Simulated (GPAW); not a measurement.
Crystal: AgRh.

```xyz
2
Lattice="2.7776 0.0000 0.0000 -1.3888 2.4055 0.0000 0.0000 0.0000 4.8086" Properties=species:S:1:pos:R:3 pbc="T T T"
Ag    0.0000    0.0000    2.4043
Rh    1.3888    0.8018    0.0000
```

The cell comes from a database or a generator and needn't be the stable form of this composition.

```yaml
Program: GPAW 26.7.0
Task: relaxation of cell and atoms
Functional: PBEsol
Potentials_or_basis: PAW data sets generated in the run's folder for this functional
Cutoff: 600 eV
Basis: pw
k_mesh: 8 × 8 × 4
Occupations: fermi-dirac, width 0.05 eV
Spin: no spin polarisation
```

At the start: pressure -9.6 GPa; volume 16.06 Å³/atom.

Q: Where does the relaxation end?

A: Over 7 steps the energy falls by 32.0 meV/atom and the volume is 15.11 Å³/atom (-6.0 %); space group P-6m2 (No. 187, to 0.05 Å).

The path:
| step | energy change (eV) | largest force (eV/Å) | pressure (GPa) | volume (Å³) |
| --- | --- | --- | --- | --- |
| 1 | 0.0000 | 0.0000 | -9.62 | 32.13 |
| 2 | -0.0341 | 0.0000 | -6.73 | 31.47 |
| 3 | -0.0623 | 0.0000 | 0.93 | 30.07 |
| 4 | -0.0629 | 0.0000 | 0.03 | 30.21 |
| 5 | -0.0633 | 0.0000 | -0.20 | 30.25 |
| 6 | -0.0639 | 0.0000 | -0.29 | 30.25 |
| 7 | -0.0640 | 0.0000 | -0.10 | 30.21 |

Final structure:
```
Ag Rh
1.0
     2.73418    0.00000    0.00000
    -1.36709    2.36787    0.00000
     0.00000    0.00000    4.66668
Ag Rh
1 1
Direct
  0.00000 0.00000 0.50000
  0.66667 0.33333 0.00000
```

Caveat: the real-space grid changes only in steps as the cell moves.

The PBEsol cell relaxation behind this (2 atoms in its input) took 85 s (wall time) on one thread of Arm Neoverse V2. The host was shared, so the time is rough.
